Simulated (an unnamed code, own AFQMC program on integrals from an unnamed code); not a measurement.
**CH₄Ge (singlet): AFQMC on the coupled-cluster ladder at distance Ge1–C2 = 3.878 Å, 6-31G**

Aim: compute CH₄Ge (singlet) with auxiliary-field quantum Monte Carlo on the same integrals as coupled cluster, and set the energies side by side.

Computed with the unnamed code, Gaussian basis, and an in-house AFQMC program on its integrals; all values are calculated. Level: 6-31G, frozen cores.

Plan: PBE (unrestricted); r2SCAN (unrestricted); PBE0 (unrestricted); B3LYP (unrestricted); wB97M-V (unrestricted); B2PLYP (unrestricted); CCSD(T) on RHF; CCSDT(Q) on RHF; Phaseless AFQMC, CISD trial on RHF; Phaseless AFQMC, single-determinant trial on RHF; UHF; CCSD(T) on UHF; CCSDT(Q) on UHF; Phaseless AFQMC, CISD trial on UHF; Phaseless AFQMC, single-determinant trial on UHF.

4 further runs of the same task are left out: 4 that didn't finish.

### Step 1. What is computed

The geometry derives from a PBE0/def2-TZVP stationary point (not a proven minimum). One bond is set to the value named and the two fragments are kept rigid. No spin-orbit coupling is included. The filled d shell of Ge may be among the frozen orbitals whatever the setting's name suggests; the logs give the count.

6 atoms, charge 0, spin multiplicity 1.

Atoms are counted from 1 here; the program's logs count them from 0.

Bond lengths: Ge1–H3 1.526 Å, Ge1–H4 1.526 Å, C2–H5 1.082 Å, C2–H6 1.082 Å. Angles: H3–Ge1–H4 114.7°, H5–C2–H6 117.1°.

As a file:

```mol
CH4Ge
  3D, bonds by distance, orders not assigned

  6  4  0  0  0  0  0  0  0  0999 V2000
    0.0000    0.0000    0.6075 Ge  0  0
    0.0000    0.0000   -3.2705 C   0  0
    0.0000    1.2853    1.4305 H   0  0
    0.0000   -1.2853    1.4305 H   0  0
    0.0000    0.9233   -3.8351 H   0  0
    0.0000   -0.9233   -3.8351 H   0  0
  1  3  8  0
  1  4  8  0
  2  5  8  0
  2  6  8  0
M  END
```

### Step 2. PBE (unrestricted)

in.yaml

```yaml
crystal:
  periodic: [false, false, false]
  atoms:
    - {symbol: Ge, position_ang: [0.000000, 0.000000, 0.607496]}
    - {symbol: C, position_ang: [0.000000, 0.000000, -3.270504]}
    - {symbol: H, position_ang: [0.000000, 1.285282, 1.430481]}
    - {symbol: H, position_ang: [0.000000, -1.285282, 1.430481]}
    - {symbol: H, position_ang: [0.000000, 0.923283, -3.835117]}
    - {symbol: H, position_ang: [0.000000, -0.923283, -3.835117]}
basis:
  gaussian: {orbitals: 6-31G}
magnetization: {spin_polarized: true, initial_magnetization: 0}
hamiltonian: {xc: {name: PBE}}
output: {orbitals: {seedname: orbitals}}
```

Launch:

```
$ dft run in.yaml --threads 1 --pin off --events-out ev --progress --plain --max-ram 1382MiB
```

Log:

```text
Functional definition: PBE
  name "PBE"
  cite "Perdew, Burke & Ernzerhof, Phys. Rev. Lett. 77, 3865 (1996) doi:10.1103/PhysRevLett.77.3865"
  parent pbe
  parameter kappa = 0.804
  parameter beta = 0.06672455060314922
  exchange = pbe_x(kappa = kappa, mu = beta*pi^2/3)
  correlation = pbe_c(beta = beta)
505 factors; integrals over basis functions are off by at most 5.7e-4 eV
mean field evaluation 1: about -57557.3577 eV, gradient 5.7e1 eV
mean field evaluation 2: about -57243.1778 eV, gradient 8.0e1 eV
mean field evaluation 4: about -57555.3097 eV, gradient 5.4e1 eV
mean field evaluation 8: about -57591.3375 eV, gradient 1.4e0 eV
mean field evaluation 16: about -57592.0313 eV, gradient 9.2e-2 eV
mean field evaluation 32: about -57588.4672 eV, gradient 1.4e1 eV
mean field evaluation 64: about -57592.3886 eV, gradient 2.6e0 eV
mean field evaluation 96: about -57592.7034 eV, gradient 4.9e-2 eV
mean field evaluation 128: about -57592.6291 eV, gradient 7.2e-1 eV
mean field evaluation 160: about -57592.0290 eV, gradient 5.7e-6 eV
mean field evaluation 192: about -57591.6079 eV, gradient 5.0e0 eV
mean field evaluation 224: about -57590.1720 eV, gradient 1.1e1 eV
mean field -57592.96690208 eV, -2116.5024957362 hartree, gradient 1.2e-5 eV, S^2 1.177680; 19 other end points of the search recorded, 0 dependent functions left out
reference -57592.96693945 eV, -2116.5024971099 hartree; 21, 21 occupied and 25, 25 virtual orbitals, 505 factors
Total energy: -57592.96693945 eV, -2116.5024971099 hartree
```

Run time: 15 s. Hardware: 1 thread of Arm Neoverse V2, shared host.

From the report: ⟨S²⟩ of the determinant 1.178 (pure singlet: 0.00). The determinant is far from a pure spin state, so its energy mixes those of several spin states (harmless only where they are near-degenerate, as at dissociation).

### Step 3. r2SCAN (unrestricted)

in.yaml, as its differences from that of step 2:

```diff
@@ -12,3 +12,2 @@
 magnetization: {spin_polarized: true, initial_magnetization: 0}
-hamiltonian: {xc: {name: PBE}}
-output: {orbitals: {seedname: orbitals}}
+hamiltonian: {xc: {name: r2SCAN}}
```

Launched as before.

Log (excerpt; [...] marks lines left out):

```text
Functional definition: r2SCAN
  name "r2SCAN"
  cite "Furness, Kaplan, Ning, Perdew & Sun, J. Phys. Chem. Lett. 11, 8208 (2020) doi:10.1021/acs.jpclett.0c02405"
  cite "Furness, Kaplan, Ning, Perdew & Sun, J. Phys. Chem. Lett. 11, 9248 (2020) doi:10.1021/acs.jpclett.0c03077"
  parent r2scan
[...]
505 factors; integrals over basis functions are off by at most 5.7e-4 eV
[...]
mean field -57602.37366916 eV, -2116.8481880506 hartree, gradient 1.1e-5 eV, S^2 1.939952; 2 other end points of the search recorded, 0 dependent functions left out
reference -57602.37368340 eV, -2116.8481885736 hartree; 21, 21 occupied and 25, 25 virtual orbitals, 505 factors
Total energy: -57602.37368340 eV, -2116.8481885736 hartree
```

It took 7 s on 1 thread of Arm Neoverse V2, shared host.

From the report: ⟨S²⟩ of the determinant 1.940 (pure singlet: 0.00). The determinant is far from a pure spin state, so its energy mixes those of several spin states (harmless only where they are near-degenerate, as at dissociation).

### Step 4. PBE0 (unrestricted)

in.yaml, as its differences from that of step 3:

```diff
@@ -12,2 +12,3 @@
 magnetization: {spin_polarized: true, initial_magnetization: 0}
-hamiltonian: {xc: {name: r2SCAN}}
+hamiltonian: {xc: {name: PBE0}}
+output: {orbitals: {seedname: orbitals}}
```

Same command.

Log (excerpt; [...] marks lines left out):

```text
Functional definition: PBE0
  name "PBE0"
  cite "Adamo & Barone, J. Chem. Phys. 110, 6158 (1999) doi:10.1063/1.478522"
  cite "Perdew, Burke & Ernzerhof, Phys. Rev. Lett. 77, 3865 (1996) doi:10.1103/PhysRevLett.77.3865"
  parent pbe
[...]
505 factors; integrals over basis functions are off by at most 5.7e-4 eV
[...]
mean field -57594.96070619 eV, -2116.5757666858 hartree, gradient 9.7e-6 eV, S^2 1.942470; 10 other end points of the search recorded, 0 dependent functions left out
reference -57594.96073674 eV, -2116.5757678088 hartree; 21, 21 occupied and 25, 25 virtual orbitals, 505 factors
Total energy: -57594.96073674 eV, -2116.5757678088 hartree
```

Run time: 13 s. Hardware: 1 thread of Arm Neoverse V2, shared host.

From the report: ⟨S²⟩ of the determinant 1.942 (pure singlet: 0.00). The determinant is far from a pure spin state, so its energy mixes those of several spin states (harmless only where they are near-degenerate, as at dissociation).

### Step 5. B3LYP (unrestricted)

in.yaml, as its differences from that of step 4:

```diff
@@ -12,3 +12,2 @@
 magnetization: {spin_polarized: true, initial_magnetization: 0}
-hamiltonian: {xc: {name: PBE0}}
-output: {orbitals: {seedname: orbitals}}
+hamiltonian: {xc: {name: B3LYP}}
```

The command is unchanged.

Log (excerpt; [...] marks lines left out):

```text
Functional definition: B3LYP
  name "B3LYP"
  cite "Stephens, Devlin, Chabalowski & Frisch, J. Phys. Chem. 98, 11623 (1994) doi:10.1021/j100096a001"
  cite "Becke, Phys. Rev. A 38, 3098 (1988) doi:10.1103/PhysRevA.38.3098"
  cite "Lee, Yang & Parr, Phys. Rev. B 37, 785 (1988) doi:10.1103/PhysRevB.37.785"
  cite "Vosko, Wilk & Nusair, Can. J. Phys. 58, 1200 (1980) doi:10.1139/p80-159"
[...]
505 factors; integrals over basis functions are off by at most 5.7e-4 eV
[...]
mean field -57605.03530565 eV, -2116.9460013874 hartree, gradient 2.3e-5 eV, S^2 1.109860; 14 other end points of the search recorded, 0 dependent functions left out
reference -57605.03553928 eV, -2116.9460099730 hartree; 21, 21 occupied and 25, 25 virtual orbitals, 505 factors
Total energy: -57605.03553928 eV, -2116.9460099730 hartree
```

It took 13 s on 1 thread of Arm Neoverse V2, shared host.

From the report: ⟨S²⟩ of the determinant 1.110 (pure singlet: 0.00). The determinant is far from a pure spin state, so its energy mixes those of several spin states (harmless only where they are near-degenerate, as at dissociation).

### Step 6. wB97M-V (unrestricted)

in.yaml, as its differences from that of step 5:

```diff
@@ -12,2 +12,3 @@
 magnetization: {spin_polarized: true, initial_magnetization: 0}
-hamiltonian: {xc: {name: B3LYP}}
+hamiltonian: {xc: {name: wB97M-V}}
+output: {orbitals: {seedname: orbitals}}
```

The command is unchanged.

Log (excerpt; [...] marks lines left out):

```text
Functional definition: wB97M-V
  name "wB97M-V"
  cite "Mardirossian & Head-Gordon, J. Chem. Phys. 144, 214110 (2016) doi:10.1063/1.4952647"
  cite "Becke, J. Chem. Phys. 107, 8554 (1997) doi:10.1063/1.475007"
  cite "Vydrov & Van Voorhis, J. Chem. Phys. 133, 244103 (2010) doi:10.1063/1.3521275"
  # Of w^i u^j: cxij and so on, Table III.
[...]
  gx(w, u) = 1 - cx + cx01*u + cx10*w
  gss(w, u) = css00 + css04*u^4 + css10*w + css20*w^2 + css43*w^4*u^3
  gos(w, u) = cos00 + cos10*w + (cos20 + cos21*u)*w^2 + (cos60 + cos61*u)*w^6
[...]
      + integral(e_c_pw_mod_opposite_spin*gos(b97_w_opposite, b97_u_opposite)) + vv10(b, c)
505 factors; integrals over basis functions are off by at most 5.7e-4 eV
155 factors; integrals over basis functions are off by at most 1.7e-5 eV
[...]
mean field -57599.23610055 eV, -2116.7328845308 hartree, gradient 1.8e-5 eV, S^2 1.029292; 8 other end points of the search recorded, 0 dependent functions left out
reference -57599.23614391 eV, -2116.7328861242 hartree; 21, 21 occupied and 25, 25 virtual orbitals, 505 factors
Total energy: -57599.23614391 eV, -2116.7328861242 hartree
```

Wall time 36 s (1 thread of Arm Neoverse V2, shared host).

From the report: ⟨S²⟩ of the determinant 1.029 (pure singlet: 0.00). The determinant is far from a pure spin state, so its energy mixes those of several spin states (harmless only where they are near-degenerate, as at dissociation).

### Step 7. B2PLYP (unrestricted)

in.yaml, as its differences from that of step 6:

```diff
@@ -12,3 +12,3 @@
 magnetization: {spin_polarized: true, initial_magnetization: 0}
-hamiltonian: {xc: {name: wB97M-V}}
-output: {orbitals: {seedname: orbitals}}
+hamiltonian: {xc: {name: B2PLYP}}
+correlation: {electrons: outside_noble_gas}
```

Launched as before.

Log (excerpt; [...] marks lines left out):

```text
Functional definition: B2PLYP
  name "B2PLYP"
  cite "Grimme, J. Chem. Phys. 124, 034108 (2006) doi:10.1063/1.2148954"
  cite "Becke, Phys. Rev. A 38, 3098 (1988) doi:10.1103/PhysRevA.38.3098"
  cite "Lee, Yang & Parr, Phys. Rev. B 37, 785 (1988) doi:10.1103/PhysRevB.37.785"
[...]
505 factors; integrals over basis functions are off by at most 5.7e-4 eV
[...]
mean field -57589.26712727 eV, -2116.3665315200 hartree, gradient 9.2e-7 eV, S^2 1.965745; 4 other end points of the search recorded, 0 dependent functions left out
15 core orbitals not correlated: weight in the atoms' cores, before any rotation towards them, 0.997 or more for the frozen orbitals, at most 0.001 for the correlated occupied ones
reference -57589.26727578 eV, -2116.3665369776 hartree; 6, 6 occupied and 25, 25 virtual orbitals, 505 factors
second order -3.08199267 eV of doubles, -0.00000000 eV of singles
Total energy: -57590.09941380 eV, -2116.3971174859 hartree
```

Wall time 5.5 s (1 thread of Arm Neoverse V2, shared host).

From the report: ⟨S²⟩ of the determinant 1.966 (pure singlet: 0.00). The determinant is far from a pure spin state, so its energy mixes those of several spin states (harmless only where they are near-degenerate, as at dissociation).

### Step 8. CCSD(T) on RHF

in.yaml, as its differences from that of step 7:

```diff
@@ -11,4 +11,3 @@
   gaussian: {orbitals: 6-31G}
-magnetization: {spin_polarized: true, initial_magnetization: 0}
-hamiltonian: {xc: {name: B2PLYP}}
-correlation: {electrons: outside_noble_gas}
+magnetization: {spin_polarized: false}
+correlation: {method: ccsd_t, electrons: outside_noble_gas, hamiltonian_folder: ham}
```

Launched as before.

Log (excerpt; [...] marks lines left out):

```text
Functional definition: HF
  name "HF"
  cite "Fock, Z. Phys. 61, 126 (1930) doi:10.1007/BF01340294"
  parent pbe
[...]
505 factors; integrals over basis functions are off by at most 5.7e-4 eV
[...]
mean field -57550.73712611 eV, -2114.9505800939 hartree, gradient 1.5e-6 eV, S^2 0.000000; 3 other end points of the search recorded, 0 dependent functions left out; unrestricted orbitals would lower it
determinant -57550.73712611 eV, -2114.9505800939 hartree, with singles and doubles -57554.85875052 eV, -2115.1020469972 hartree
determinant -57548.13171597 eV, -2114.8548330374 hartree, with singles and doubles -57551.94767262 eV, -2114.9950668577 hartree
determinant -57547.37983851 eV, -2114.8272020502 hartree, with singles and doubles -57551.41705331 eV, -2114.9755669576 hartree
unrestricted determinant -57551.85853531 eV, -2114.9917911220 hartree, S^2 1.4245
15 core orbitals not correlated: weight in the atoms' cores, before any rotation towards them, 0.998 or more for the frozen orbitals, at most 0.001 for the correlated occupied ones
reference -57550.73712611 eV, -2114.9505800939 hartree; 6, 6 occupied and 25, 25 virtual orbitals, 505 factors
second order -2.98359480 eV of doubles, -0.00000000 eV of singles
cycle   1  -4.12161625 eV  change    8.2e-6 eV  update   3.3e-3
[...]
cycle  19  -4.13204281 eV  change    3.1e-7 eV  update   3.5e-6
perturbative correction -0.08306770 eV, -0.0030526815 hartree
WARN: in the space of 8 natural orbitals, full CI finds another state of this spin 0.262 eV below this run's state, or below the method's energy where it doesn't find this run's state
Total energy: -57554.95223662 eV, -2115.1054825481 hartree
```

Wall time 1.5 s (1 thread of Arm Neoverse V2, shared host).

From the report: correlation -4.2151 eV; T1 0.010; largest double amplitude 0.18. The report marks this result as in doubt.

This run also writes the integrals to the folder ham.

### Step 9. CCSDT(Q) on RHF

in.yaml, as its differences from that of step 8:

```diff
@@ -12,2 +12,2 @@
 magnetization: {spin_polarized: false}
-correlation: {method: ccsd_t, electrons: outside_noble_gas, hamiltonian_folder: ham}
+correlation: {method: ccsdt_q, electrons: outside_noble_gas}
```

Launched as before.

Log (excerpt; [...] marks lines left out):

```text
Functional definition: HF
  name "HF"
  cite "Fock, Z. Phys. 61, 126 (1930) doi:10.1007/BF01340294"
  parent pbe
[...]
845 factors; integrals over basis functions are off by at most 8.3e-8 eV
[...]
mean field -57550.73744410 eV, -2114.9505917798 hartree, gradient 3.5e-6 eV, S^2 0.000000; 3 other end points of the search recorded, 0 dependent functions left out; unrestricted orbitals would lower it
determinant -57550.73744410 eV, -2114.9505917798 hartree, with singles and doubles -57554.85912885 eV, -2115.1020609004 hartree
determinant -57548.13199382 eV, -2114.8548432481 hartree, with singles and doubles -57551.94805560 eV, -2114.9950809320 hartree
determinant -57547.38011771 eV, -2114.8272123104 hartree, with singles and doubles -57551.41750826 eV, -2114.9755836767 hartree
unrestricted determinant -57551.88937116 eV, -2114.9929243182 hartree, S^2 1.4340
15 core orbitals not correlated: weight in the atoms' cores, before any rotation towards them, 0.998 or more for the frozen orbitals, at most 0.001 for the correlated occupied ones
reference -57550.73744410 eV, -2114.9505917798 hartree; 6, 6 occupied and 25, 25 virtual orbitals, 845 factors
second order -2.98371316 eV of doubles, -0.00000000 eV of singles
cycle   1  -3.67036003 eV  change   -6.9e-1 eV  update   7.9e-2
[...]
cycle  43  -4.22742593 eV  change    1.7e-7 eV  update   9.9e-7
perturbative correction -0.00368864 eV, -0.0001355549 hartree
WARN: in the space of 8 natural orbitals, full CI finds another state of this spin 0.249 eV below this run's state, or below the method's energy where it doesn't find this run's state
Total energy: -57554.96855866 eV, -2115.1060823721 hartree
```

It took 6 s on 1 thread of Arm Neoverse V2, shared host.

From the report: correlation -4.2311 eV; T1 0.011; largest double amplitude 0.21. The report marks this result as in doubt.

### Step 10. Phaseless AFQMC, CISD trial on RHF

It reads the integrals that the CCSD(T) run on this determinant wrote.

Launch:

```
$ afqmc ham --method phaseless --trial cisd --walkers 60 --populations 1 --least-time 40 --time-step 0.005 --steps-per-block 50 --equilibration-blocks 40 --max-blocks 300 --target-error 0.00084 --factor-cut 1e-05 --seed 1637 --release-times 0.24,0.51,0.99,1.62,2.4 --release-step 0.03 --release-every 4 --taylor-order 6
```

Log:

```text
orbitals 31  electrons 6 6  factors 227 of 505
reference energy -2114.95058009 Eh
CCSD correlation -0.15185011 Eh in 23 cycles, weight of the determinant in the CISD state 0.8475
energy of the start -2115.102430 Eh
 block  time / (1/Eh)  mean weight  energy / Eh
     1     0.250  1.0004  -2115.100179
     2     0.500  1.0000  -2115.100264
     3     0.750  0.9999  -2115.100524
     4     1.000  0.9996  -2115.100632
     5     1.250  1.0010  -2115.101872
     6     1.500  1.0018  -2115.103305
     7     1.750  0.9996  -2115.104900
     8     2.000  1.0002  -2115.102155
     9     2.250  0.9989  -2115.100828
    10     2.500  1.0005  -2115.102533
    11     2.750  0.9983  -2115.101384
    16     4.000  1.0004  -2115.103815
    21     5.250  1.0020  -2115.101421
    26     6.500  1.0003  -2115.102927
    31     7.750  0.9981  -2115.104714
    36     9.000  0.9994  -2115.106334
    41    10.250  1.0008  -2115.100825
    46    11.500  1.0006  -2115.106537
    51    12.750  0.9927  -2115.105950
    56    14.000  0.9992  -2115.104501
    61    15.250  1.0033  -2115.106522
    66    16.500  0.9999  -2115.107025
    71    17.750  1.0005  -2115.106245
    76    19.000  1.0015  -2115.107861
    81    20.250  1.0016  -2115.102821
    86    21.500  1.0006  -2115.103690
    91    22.750  1.0013  -2115.108220
    96    24.000  1.0001  -2115.115077
   101    25.250  1.0006  -2115.108313
   106    26.500  1.0028  -2115.105383
   111    27.750  0.9991  -2115.099335
   116    29.000  1.0011  -2115.104825
   121    30.250  1.0003  -2115.104481
   126    31.500  0.9991  -2115.105262
   131    32.750  0.9992  -2115.110597
   136    34.000  0.9992  -2115.133227
   141    35.250  1.0027  -2115.107940
   146    36.500  0.9994  -2115.105025
   151    37.750  0.9988  -2115.107509
   156    39.000  0.9988  -2115.110197
   161    40.250  1.0014  -2115.102869
   166    41.500  1.0008  -2115.107300
   171    42.750  0.9976  -2115.102509
   176    44.000  0.9985  -2115.104880
   181    45.250  1.0001  -2115.104232
   186    46.500  0.9993  -2115.102504
   191    47.750  0.9991  -2115.103746
   196    49.000  0.9988  -2115.106378
blocks merged  error / Eh  count
     1  0.000401  160
     2  0.000487  80
     4  0.000605  40
     8  0.000692  20
    16  0.000652  10
released: time / (1/Eh)  energy / Eh  error  mean overlap
  0.24  -2115.106838  0.000875  1.0165
  0.51  -2115.107497  0.000832  1.0163
  0.99  -2115.106024  0.000873  1.0246
  1.62  -2115.107020  0.001035  1.0635
  2.40  -2115.106982  0.001653  1.0303
energy -2115.107249 +/- 0.000692 Eh
```

Energy -57555.0003 ± 0.0188 eV. Caveats: constraint bias not in the error; lower state.

### Step 11. Phaseless AFQMC, single-determinant trial on RHF

It reads the integrals that the CCSD(T) run on this determinant wrote.

Launch:

```
$ afqmc ham --method phaseless --trial hf --walkers 120 --populations 1 --least-time 40 --time-step 0.005 --steps-per-block 20 --equilibration-blocks 160 --max-blocks 600 --target-error 0.00252 --factor-cut 1e-05 --seed 7014 --taylor-order 6
```

Log:

```text
orbitals 31  electrons 6 6  factors 227 of 505
reference energy -2114.95058009 Eh
CCSD correlation -0.15185011 Eh in 23 cycles, weight of the determinant in the CISD state 0.8475
energy of the start -2114.950580 Eh
 block  time / (1/Eh)  mean weight  energy / Eh
     1     0.100  0.9997  -2114.979450
     2     0.200  1.0014  -2114.995659
     3     0.300  1.0008  -2115.010657
     4     0.400  1.0005  -2115.026266
     5     0.500  1.0006  -2115.043734
     6     0.600  1.0012  -2115.057861
     7     0.700  1.0002  -2115.058623
     8     0.800  1.0000  -2115.066699
     9     0.900  1.0002  -2115.061986
    10     1.000  1.0013  -2115.066033
    15     1.500  0.9994  -2115.079571
    29     2.900  0.9998  -2115.106308
    43     4.300  0.9993  -2115.089702
    57     5.700  0.9992  -2115.099136
    71     7.100  0.9994  -2115.109822
    85     8.500  0.9999  -2115.129121
    99     9.900  0.9988  -2115.099408
   113    11.300  0.9996  -2115.105292
   127    12.700  0.9983  -2115.112949
   141    14.100  1.0008  -2115.145412
   155    15.500  0.9990  -2115.133888
   169    16.900  1.0019  -2115.107060
   183    18.300  0.9984  -2115.116743
   197    19.700  1.0001  -2115.097358
   211    21.100  0.9998  -2115.125708
   225    22.500  1.0016  -2115.099857
   239    23.900  1.0001  -2115.130493
   253    25.300  1.0013  -2115.126105
   267    26.700  0.9994  -2115.138506
   281    28.100  1.0006  -2115.129324
   295    29.500  0.9991  -2115.104621
   309    30.900  1.0014  -2115.135722
   323    32.300  1.0013  -2115.117855
   337    33.700  0.9988  -2115.118185
   351    35.100  0.9993  -2115.110128
   365    36.500  1.0005  -2115.121783
   379    37.900  0.9995  -2115.129537
   393    39.300  1.0009  -2115.149280
   407    40.700  1.0007  -2115.105810
   421    42.100  1.0006  -2115.119832
   435    43.500  1.0006  -2115.099511
   449    44.900  1.0003  -2115.105891
   463    46.300  1.0016  -2115.138040
   477    47.700  1.0003  -2115.111322
   491    49.100  0.9999  -2115.113615
   505    50.500  0.9992  -2115.114884
   519    51.900  0.9990  -2115.115189
   533    53.300  1.0013  -2115.130613
   547    54.700  1.0000  -2115.091302
blocks merged  error / Eh  count
     1  0.000700  400
     2  0.000919  200
     4  0.001177  100
     8  0.001376  50
    16  0.001561  25
    32  0.001712  12
energy -2115.115475 +/- 0.001561 Eh
```

Energy -57555.2242 ± 0.0425 eV. Caveats: constraint bias not in the error; lower state.

(Part 1 of 2 ends here.)
